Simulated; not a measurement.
# MnZn (Pm): relaxation of the atoms with PBE

Aim: the relaxation of the atoms of MnZn with PBE.

Program: an electronic-structure code. These are calculated values, not measurements. Logs are shortened: lines on timing, memory, paths and dates and some standing lists are left out, and cuts for length are marked.

### 1 The cell of the first run

It takes space group Pm (No. 6, monoclinic). Conventional cell: a = 2.630 Å, b = 4.401 Å, c = 2.642 Å, α = 90.00°, β = 119.57°, γ = 90.00°. Zn (site symmetry m) has 6 Zn at 2.63 to 2.65 Å and 6 Mn at 2.67 to 2.68 Å as nearest neighbours. Mn (site symmetry m) is surrounded by 6 Mn at 2.63 to 2.65 Å and 6 Zn at 2.67 to 2.68 Å.

The cell comes from a database or a generator and needn't be the stable form of this composition.

### 2 Relaxation of the atoms, PBE, collinear spin, ferromagnetic start (strain = 0.01)

Input file input.yaml:

```yaml
crystal:
  lattice:
    - [2.6414918477, 0.0132074592, 0.0]
    - [-1.3093079286, 2.2809953144, 0.0]
    - [0.0, 0.0, 4.400949]
  atoms:
    - { symbol: Zn, position: [0.3333333333, 0.6666666667, 0.0] }
    - { symbol: Mn, position: [0.6666666667, 0.3333333333, 0.5], spin: 4.0 }
kpoints:
  mp_grid: { grid: [8, 8, 5] }
scf:
  occupations: { method: fermi_dirac, width: 0.05 }
hamiltonian:
  xc: pbe
  pseudopotentials: { kind: all_electron, lapw: { basis_error: 0.001 } }
magnetization:
  spin_polarized: true
output:
  forces: true
  stress: true
relax:
  f_tol: 0.005
  max_steps: 60
```

Potentials or basis: all-electron LAPW, scalar-relativistic.

Run with:

```sh
> dft run input.yaml --threads 2 --pin off --max-ram 6144MiB --backend cpu --events-out ev --progress --plain --runs-dir out
```

Output:

```text
Warning: RAYON_NUM_THREADS=2 ignored (pool sized by the plan → 2); use --threads N
The last accepted step is kept in <dir> (removed where the run ends without a failure and the disk answers)
LAPW: plane waves up to 8.791 Å⁻¹, error target 1.0e-3 eV per atom; small_component_spin mean_spin; Mn in spheres of 1.276 Å, 15 of its electrons in bands, Dirac shells []; Zn in spheres of 1.276 Å, 20 of its electrons in bands, Dirac shells [] (how accurate: hamiltonian.pseudopotentials.lapw.basis_error, Limitations)
Engine: dft, aarch64-unknown-linux-gnu
Pseudopotentials: kind: all_electron
Pseudopotential: Zn, LAPW, valence charge 20, lapw/all_electron/scalar/gaussian/Zn, Koelling and Harmon's equation, gaussian nucleus
Pseudopotential: Mn, LAPW, valence charge 15, lapw/all_electron/scalar/gaussian/Mn, Koelling and Harmon's equation, gaussian nucleus
Functional definition: PBE
  parameter kappa = 0.804
  parameter beta = 0.06672455060314922
  exchange = pbe_x(kappa = kappa, mu = beta*pi^2/3)
  correlation = pbe_c(beta = beta)
Crystal: 2 atoms, lattice volume = 26.593 Å³
Basis set: ecut = 294.42498244040263 eV, 313 PW (Γ), exchange–correlation at level 2
Bands: 24, of which v1, the nominal top of the filled ones, is band 18 counted from 1 (17 counted from 0)
Symmetry: 2 space group operations
Space group: Pm (ITA 6), of the structure as read, at distance tolerance 3.0e-5 Å
Magnetic group: BNS 6.18 (UNI 25), of the structure as read, at distance tolerance 3.0e-5 Å
k-points: 102 of 320 (time reversal used)
Non-local potential: Zn, projectors of the file, none
Non-local potential: Mn, projectors of the file, none
Initial density: superposition of atomic densities (chi_scale 0.1, normalization cell)
Starting moments: Σ|m| = 4 μB on 1 of 2 sites
Initial wavefunctions: plane waves of lowest kinetic energy (no species holds an atomic orbital)
Functional: x = pbe(κ = 0.804, μ = 0.2195149727645171), c = pbe(β = 0.06672455060314922)
iter 1 solved again at ethr=7.80e-3 eV; its pass at ethr=1.00e-1 eV (dr2=2.73e0 eV) is discarded
SCF iter   1: F=—  HF=-80401.475752 eV  |F-HF|=—  |Δ(HF+E_count)|=         —  Δρ=3.82e-2 (↑2.06e-2 ↓3.82e-2)  dr2=2.73e0  dr2_m=6.73e-2  M=3.363 μB ∫|m|=3.458 μB  β_m=0.30  ethr=7.80e-3  ⟨swp⟩=2.0  Hψ=30761  notcnv=0
Mixer restart at iter 1: flushing history
preconditioner: auto → Kerker (q_TF=auto, 2.856 Å⁻¹)  [metal: Δε(μ)=0.007 eV  Ē_g=10.682 eV  σ=0.050 eV  W_gap=0.03  n_scr=10 (ndim 8)  ℏωp=31.4 eV  f_vac=0.000  D(μ)=2.01/eV (n_scr^D=22)]
spin=Collinear: Kerker preconditioning applied to the charge; magnetization (m = ρ↑ − ρ↓) channel mixes plain (no charge-response kernel on spin).
SCF iter   2: F=—  HF=-80400.900303 eV  |F-HF|=—  |Δ(HF+E_count)|=   5.75e-1  Δρ=2.35e-2 (↑1.36e-2 ↓2.35e-2)  dr2=7.69e-1  dr2_m=4.53e-2  M=3.287 μB ∫|m|=3.398 μB  β_m=0.33  ethr=7.80e-3  ⟨swp⟩=2.0  Hψ=14690  notcnv=0
SCF iter   3: F=—  HF=-80400.833150 eV  |F-HF|=—  |Δ(HF+E_count)|=   6.72e-2  Δρ=2.05e-2 (↑1.14e-2 ↓2.05e-2)  dr2=6.68e-1  dr2_m=2.95e-2  M=3.204 μB ∫|m|=3.336 μB  β_m=0.31  ethr=2.20e-3  ⟨swp⟩=2.0  Hψ=14526  notcnv=0
SCF iter   4: F=—  HF=-80400.769154 eV  |F-HF|=—  |Δ(HF+E_count)|=   6.40e-2  Δρ=1.10e-2 (↑6.83e-3 ↓1.10e-2)  dr2=1.71e-1  dr2_m=1.10e-2  M=3.042 μB ∫|m|=3.209 μB  β_m=0.56  ethr=1.91e-3  ⟨swp⟩=2.1  Hψ=14666  notcnv=0
iter 5 solved again at ethr=1.79e-5 eV; its pass at ethr=4.89e-4 eV (dr2=6.26e-3 eV) is discarded
SCF iter   5: F=—  HF=-80400.846448 eV  |F-HF|=—  |Δ(HF+E_count)|=         —  Δρ=1.79e-2 (↑1.79e-2 ↓1.50e-2)  dr2=6.27e-3  dr2_m=6.48e-2  M=2.299 μB ∫|m|=2.506 μB  β_m=0.58  ethr=1.79e-5  ⟨swp⟩=2.0  Hψ=24494  notcnv=0
Mixer restart at iter 5: flushing history
the basis was enlarged: its passes take 1.3 MiB over the memory plan, 2 of 2 planned eigensolver slots
SCF iter   6: F=—  HF=-80400.820105 eV  |F-HF|=—  |Δ(HF+E_count)|=   2.63e-2  Δρ=7.86e-3 (↑2.87e-3 ↓7.86e-3)  dr2=3.67e-2  dr2_m=5.57e-3  M=2.364 μB ∫|m|=2.565 μB  β_m=0.63  ethr=1.79e-5  ⟨swp⟩=3.0  Hψ=15646  notcnv=0
SCF iter   7: F=—  HF=-80400.837471 eV  |F-HF|=—  |Δ(HF+E_count)|=   1.74e-2  Δρ=9.57e-3 (↑9.57e-3 ↓5.44e-3)  dr2=1.31e-2  dr2_m=1.24e-2  M=2.195 μB ∫|m|=2.397 μB  β_m=0.55  ethr=1.79e-5  ⟨swp⟩=3.0  Hψ=15661  notcnv=0  recentre
SCF iter   8: F=—  HF=-80400.808028 eV  |F-HF|=—  |Δ(HF+E_count)|=   2.94e-2  Δρ=3.56e-3 (↑2.39e-3 ↓3.56e-3)  dr2=4.28e-3  dr2_m=1.97e-3  M=2.186 μB ∫|m|=2.388 μB  β_m=0.51  ethr=1.79e-5  ⟨swp⟩=3.0  Hψ=15201  notcnv=0
SCF iter   9: F=—  HF=-80400.805788 eV  |F-HF|=—  |Δ(HF+E_count)|=   2.24e-3  Δρ=6.14e-4 (↑6.14e-4 ↓5.94e-4)  dr2=1.29e-3  dr2_m=1.33e-5  M=2.175 μB ∫|m|=2.374 μB  β_m=0.61  ethr=1.22e-5  ⟨swp⟩=2.0  Hψ=13450  notcnv=0
SCF iter  10: F=—  HF=-80400.805615 eV  |F-HF|=—  |Δ(HF+E_count)|=   1.73e-4  Δρ=1.09e-3 (↑1.09e-3 ↓8.08e-4)  dr2=1.82e-4  dr2_m=2.12e-4  M=2.171 μB ∫|m|=2.368 μB  β_m=0.79  ethr=3.70e-6  ⟨swp⟩=2.0  Hψ=13449  notcnv=0  recentre
SCF iter  11: F=—  HF=-80400.805515 eV  |F-HF|=—  |Δ(HF+E_count)|=   1.01e-4  Δρ=4.43e-4 (↑4.07e-4 ↓4.43e-4)  dr2=2.55e-5  dr2_m=4.14e-5  M=2.176 μB ∫|m|=2.375 μB  β_m=0.84  ethr=5.20e-7  ⟨swp⟩=2.3  Hψ=13531  notcnv=0
SCF iter  12: F=—  HF=-80400.805481 eV  |F-HF|=—  |Δ(HF+E_count)|=   3.35e-5  Δρ=1.10e-4 (↑1.02e-4 ↓1.10e-4)  dr2=5.40e-7  dr2_m=2.63e-6  M=2.175 μB ∫|m|=2.373 μB  β_m=0.92  ethr=7.29e-8  ⟨swp⟩=2.6  Hψ=13874  notcnv=0
SCF iter  13: F=—  HF=-80400.805481 eV  |F-HF|=—  |Δ(HF+E_count)|=   3.17e-7  Δρ=1.88e-5 (↑1.88e-5 ↓1.22e-5)  dr2=1.81e-7  dr2_m=4.01e-8  M=2.175 μB ∫|m|=2.373 μB  β_m=0.96  ethr=1.54e-9  ⟨swp⟩=3.0  Hψ=14304  notcnv=0
iter 14 did not close the SCF: its close was put off for a basis of augmented plane waves that was refined there (scf_convergence_deferred on its scf_iter line)
SCF iter  14: F=-80400.805481 eV  HF=-80400.805481 eV  |F-HF|=1.02e-7  |Δ(HF+E_count)|=   5.87e-8  Δρ=9.26e-6 (↑9.26e-6 ↓5.13e-6)  dr2=3.45e-8  dr2_m=1.05e-8  M=2.175 μB ∫|m|=2.373 μB  β_m=0.98  ethr=5.18e-10  ⟨swp⟩=2.0  Hψ=13448  notcnv=0
SCF iter  15: F=—  HF=-80400.805531 eV  |F-HF|=—  |Δ(HF+E_count)|=         —  Δρ=1.09e-6 (↑1.09e-6 ↓7.27e-7)  dr2=8.04e-10  dr2_m=1.27e-10  M=2.175 μB ∫|m|=2.373 μB  β_m=0.98  ethr=9.85e-11  ⟨swp⟩=2.0  Hψ=13447  notcnv=0
the basis was enlarged: its passes take 2.0 MiB over the memory plan, 2 of 2 planned eigensolver slots
SCF iter  16: F=-80400.805531 eV  HF=-80400.805531 eV  |F-HF|=2.55e-9  |Δ(HF+E_count)|=   2.73e-7  Δρ=2.39e-6 (↑2.39e-6 ↓2.03e-6)  dr2=5.93e-10  dr2_m=1.12e-9  M=2.175 μB ∫|m|=2.373 μB  ethr=2.30e-12  ⟨swp⟩=3.0  Hψ=14153  notcnv=0
SCF 1 converged in 16 iterations: F = -80400.805531 eV  dr2 = 5.93e-10
relax step   1: F+E_penalty+E_count = -80400.80553113 eV  Δ(F+E_penalty+E_count) = +0.000e0 eV  max|allowed force component| = 1.925e-2 eV/Å  Δτ_max = 0.0000 Å  (16 SCF iters, dr2 threshold 6.25e-7 eV, accepted)
Initial density: handed on by an earlier stage of this run
Starting moments: Σ|m| = 4 μB on 1 of 2 sites; this step starts from the density that it was given
Initial wavefunctions: those handed on with the density
iter 1 solved again at ethr=2.04e-8 eV; its pass at ethr=1.00e-1 eV (dr2=7.13e-6 eV) is discarded
SCF iter   1: F=—  HF=-80400.805611 eV  |F-HF|=—  |Δ(HF+E_count)|=         —  Δρ=4.27e-5 (↑3.64e-5 ↓4.27e-5)  dr2=1.41e-6  dr2_m=4.33e-8  M=2.175 μB ∫|m|=2.373 μB  β_m=0.65  ethr=2.04e-8  ⟨swp⟩=4.3  Hψ=26453  notcnv=0
preconditioner: auto → none  [metal: Δε(μ)=0.013 eV  Ē_g=11.522 eV  σ=0.050 eV  W_gap=0.06  n_scr=2 (ndim 8)  ℏωp=31.4 eV  f_vac=0.000  D(μ)=1.78/eV (n_scr^D=22)]
iter 2 solved again at ethr=1.86e-10 eV; its pass at ethr=4.02e-9 eV (dr2=6.52e-8 eV) is discarded
SCF iter   2: F=—  HF=-80400.805611 eV  |F-HF|=—  |Δ(HF+E_count)|=   5.37e-8  Δρ=1.34e-5 (↑9.01e-6 ↓1.34e-5)  dr2=6.50e-8  dr2_m=9.23e-9  M=2.175 μB ∫|m|=2.373 μB  β_m=0.58  ethr=1.86e-10  ⟨swp⟩=2.0  Hψ=23019  notcnv=0
SCF iter   3: F=—  HF=-80400.805611 eV  |F-HF|=—  |Δ(HF+E_count)|=   1.35e-7  Δρ=4.92e-6 (↑1.74e-6 ↓4.92e-6)  dr2=3.93e-9  dr2_m=1.82e-9  M=2.175 μB ∫|m|=2.373 μB  β_m=0.79  ethr=1.86e-10  ⟨swp⟩=2.5  Hψ=13835  notcnv=0
SCF iter   4: F=—  HF=-80400.805611 eV  |F-HF|=—  |Δ(HF+E_count)|=   5.18e-8  Δρ=3.14e-6 (↑1.88e-6 ↓3.14e-6)  dr2=2.22e-8  dr2_m=3.51e-10  M=2.175 μB ∫|m|=2.373 μB  β_m=0.79  ethr=1.12e-11  ⟨swp⟩=3.0  Hψ=15538  notcnv=0
SCF iter   5: F=—  HF=-80400.805611 eV  |F-HF|=—  |Δ(HF+E_count)|=   1.04e-8  Δρ=1.11e-6 (↑6.18e-7 ↓1.11e-6)  dr2=7.47e-10  dr2_m=1.04e-10  M=2.175 μB ∫|m|=2.373 μB  β_m=0.74  ethr=1.12e-11  ⟨swp⟩=3.0  Hψ=15175  notcnv=0
SCF iter   6: F=-80400.805611 eV  HF=-80400.805611 eV  |F-HF|=4.60e-9  |Δ(HF+E_count)|=  1.89e-10  Δρ=8.79e-7 (↑7.04e-7 ↓8.79e-7)  dr2=1.98e-9  dr2_m=2.03e-11  M=2.175 μB ∫|m|=2.373 μB  ethr=2.13e-12  ⟨swp⟩=3.0  Hψ=13962  notcnv=0
SCF 2 converged in 6 iterations: F = -80400.805611 eV  dr2 = 1.98e-9
relax step   2: F+E_penalty+E_count = -80400.80561083 eV  Δ(F+E_penalty+E_count) = -7.971e-5 eV  max|allowed force component| = 1.113e-2 eV/Å  Δτ_max = 0.0026 Å  (6 SCF iters, accepted)
SCF iter   1: F=—  HF=-80400.805651 eV  |F-HF|=—  |Δ(HF+E_count)|=         —  Δρ=5.69e-5 (↑4.86e-5 ↓5.69e-5)  dr2=2.50e-6  dr2_m=7.64e-8  M=2.175 μB ∫|m|=2.374 μB  β_m=0.65  ethr=7.19e-8  ⟨swp⟩=4.0  Hψ=19222  notcnv=0
preconditioner: auto → none  [metal: Δε(μ)=0.012 eV  Ē_g=11.522 eV  σ=0.050 eV  W_gap=0.06  n_scr=2 (ndim 8)  ℏωp=31.4 eV  f_vac=0.000  D(μ)=1.78/eV (n_scr^D=22)]
iter 2 solved again at ethr=3.38e-10 eV; its pass at ethr=7.14e-9 eV (dr2=1.18e-7 eV) is discarded
SCF iter   2: F=—  HF=-80400.805651 eV  |F-HF|=—  |Δ(HF+E_count)|=   9.94e-8  Δρ=1.81e-5 (↑1.20e-5 ↓1.81e-5)  dr2=1.18e-7  dr2_m=1.72e-8  M=2.175 μB ∫|m|=2.374 μB  β_m=0.58  ethr=3.38e-10  ⟨swp⟩=2.0  Hψ=23023  notcnv=0
SCF iter   3: F=—  HF=-80400.805651 eV  |F-HF|=—  |Δ(HF+E_count)|=   2.43e-7  Δρ=6.63e-6 (↑2.62e-6 ↓6.63e-6)  dr2=9.13e-9  dr2_m=3.42e-9  M=2.175 μB ∫|m|=2.374 μB  β_m=0.79  ethr=3.37e-10  ⟨swp⟩=2.5  Hψ=13846  notcnv=0
SCF iter   4: F=—  HF=-80400.805651 eV  |F-HF|=—  |Δ(HF+E_count)|=   8.74e-8  Δρ=4.50e-6 (↑2.80e-6 ↓4.50e-6)  dr2=4.79e-8  dr2_m=7.00e-10  M=2.175 μB ∫|m|=2.374 μB  β_m=0.79  ethr=2.61e-11  ⟨swp⟩=3.0  Hψ=15233  notcnv=0
SCF iter   5: F=—  HF=-80400.805651 eV  |F-HF|=—  |Δ(HF+E_count)|=   1.04e-8  Δρ=1.53e-6 (↑9.16e-7 ↓1.53e-6)  dr2=1.89e-9  dr2_m=1.83e-10  M=2.175 μB ∫|m|=2.374 μB  β_m=0.71  ethr=2.61e-11  ⟨swp⟩=3.0  Hψ=14829  notcnv=0
SCF iter   6: F=-80400.805651 eV  HF=-80400.805651 eV  |F-HF|=8.82e-9  |Δ(HF+E_count)|=   1.94e-9  Δρ=9.39e-7 (↑8.08e-7 ↓9.39e-7)  dr2=1.36e-9  dr2_m=5.00e-11  M=2.175 μB ∫|m|=2.374 μB  ethr=5.40e-12  ⟨swp⟩=3.0  Hψ=13880  notcnv=0
SCF 3 converged in 6 iterations: F = -80400.805651 eV  dr2 = 1.36e-9
relax step   3: F+E_penalty+E_count = -80400.80565094 eV  Δ(F+E_penalty+E_count) = -4.011e-5 eV  max|allowed force component| = 3.027e-4 eV/Å  Δτ_max = 0.0035 Å  (6 SCF iters, accepted)
SCF converged after 6 iterations
Magnetization: 2.1754 μB (18.5877 up, 16.4123 down)
Absolute magnetization: 2.3736 μB (∫|ρ↑−ρ↓|)
Spin contamination: 0.0659 ħ² per cell (⟨S²⟩ above its minimum at these occupations)
Per-site moments (μB) at R_I (Å): [(-0.05698328384310791, 1.2755801203628456), (2.2261068995543685, 1.2755801203628454)]
Free energy (F): -80400.805651 eV
Harris-Foulkes:  -80400.805651 eV  (|F-HF|=8.82e-9)
Internal energy: -80400.790988 eV  (E = F + TS)
E sigma→0 (E₀):  -80400.798319 eV
Entropy (-TS):   -0.014663 eV (-7.332 meV/atom)
Fermi energy:    15.944569 eV
--- Per-component energies (eV) ---
  E_band       = -709.749138
  E_kinetic    = 81698.716240
  E_xc         = -3373.814337
  E_electrostatic = -158725.692891  (all electrons and nuclei)
  E_smearing   = -0.014663  (= −TS)
  E_closure    = 0.000000  (closes the sum)
  E_atoms      = -80390.651226  (free atoms, spherical and without spin; not in F)
  Σ components = -80400.805651   (vs F -80400.805651, Δ=0.00e0)
  Basis errors (estimates in eV, not in F): energy 2.3e-4 per atom: plane waves 1.9e-4 (1.0e-4 summed), levels above the bands 2.1e-79, relativity 7.9e-9, radial functions 3.5e-5, core shells 7.8e-9; eigenvalues (radial functions only) 6.9e-6; not estimated: angular momenta, meshes, grids; target (lapw.basis_error) 1.0e-3; muffin-tin radii Mn 1.276 Å, Zn 1.276 Å
--- Forces (eV/Å), atoms counted from 1 ---
  atom   1  Zn    -0.00030172    -0.00004323     0.00000000
  atom   2  Mn     0.00030377     0.00004315     0.00000000
  max |Σ_I F_I| component: 2.05e-6 eV/Å
--- Stress (GPa, compression-positive) ---
       -3.416527      -0.365095       0.000000
       -0.365095      -3.383203       0.000000
        0.000000       0.000000      -3.038103
  P = ⅓ Tr σ = -3.2793 GPa (-32.793 kbar)
--- Relaxed structure (3 steps of the walk, 3 accepted, 0 SCFs on fresh bases) ---
  F+E_penalty+E_count = -80400.80565094 eV   max|allowed force component| = 3.027e-4 eV/Å
  atoms:
    - { symbol: Zn, position: [0.3310513853519483, 0.6667451748677945, 0.0] }
    - { symbol: Mn, position: [0.6689486146480517, 0.3332548251322054, 0.49999999999999994] }
```

It took 2 min on 2 threads of Arm Neoverse V1, shared host; peak memory 0.61 GiB.

Results:

```
Free energy               : -80400.8057 eV
Energy gained by relaxing : 0.1 meV/atom
Ionic steps               : 3
Pressure after relaxing   : -3.3 GPa
Net moment                : 2.18 μB per cell
Absolute moment           : 2.37 μB per cell
Site moments              : Zn -0.06; Mn +2.23 μB
```

Stress tensor (GPa, compression positive):
```
-3.42 -0.37  0.00
-0.37 -3.38  0.00
 0.00  0.00 -3.04
```

The path:
```
step  energy change (eV)  largest force (eV/Å)
   1              0.0000                0.0192
   2             -0.0001                0.0111
   3             -0.0001                0.0003
```

Final structure:
```
CELL_PARAMETERS angstrom
2.64149 0.01321 0.00000
-1.30931 2.28100 0.00000
0.00000 0.00000 4.40095
ATOMIC_POSITIONS crystal
Zn 0.33105 0.66675 0.00000
Mn 0.66895 0.33325 0.50000
```

Caveat: the k mesh is thin for a metal, which can move the energy by tens of meV per atom.
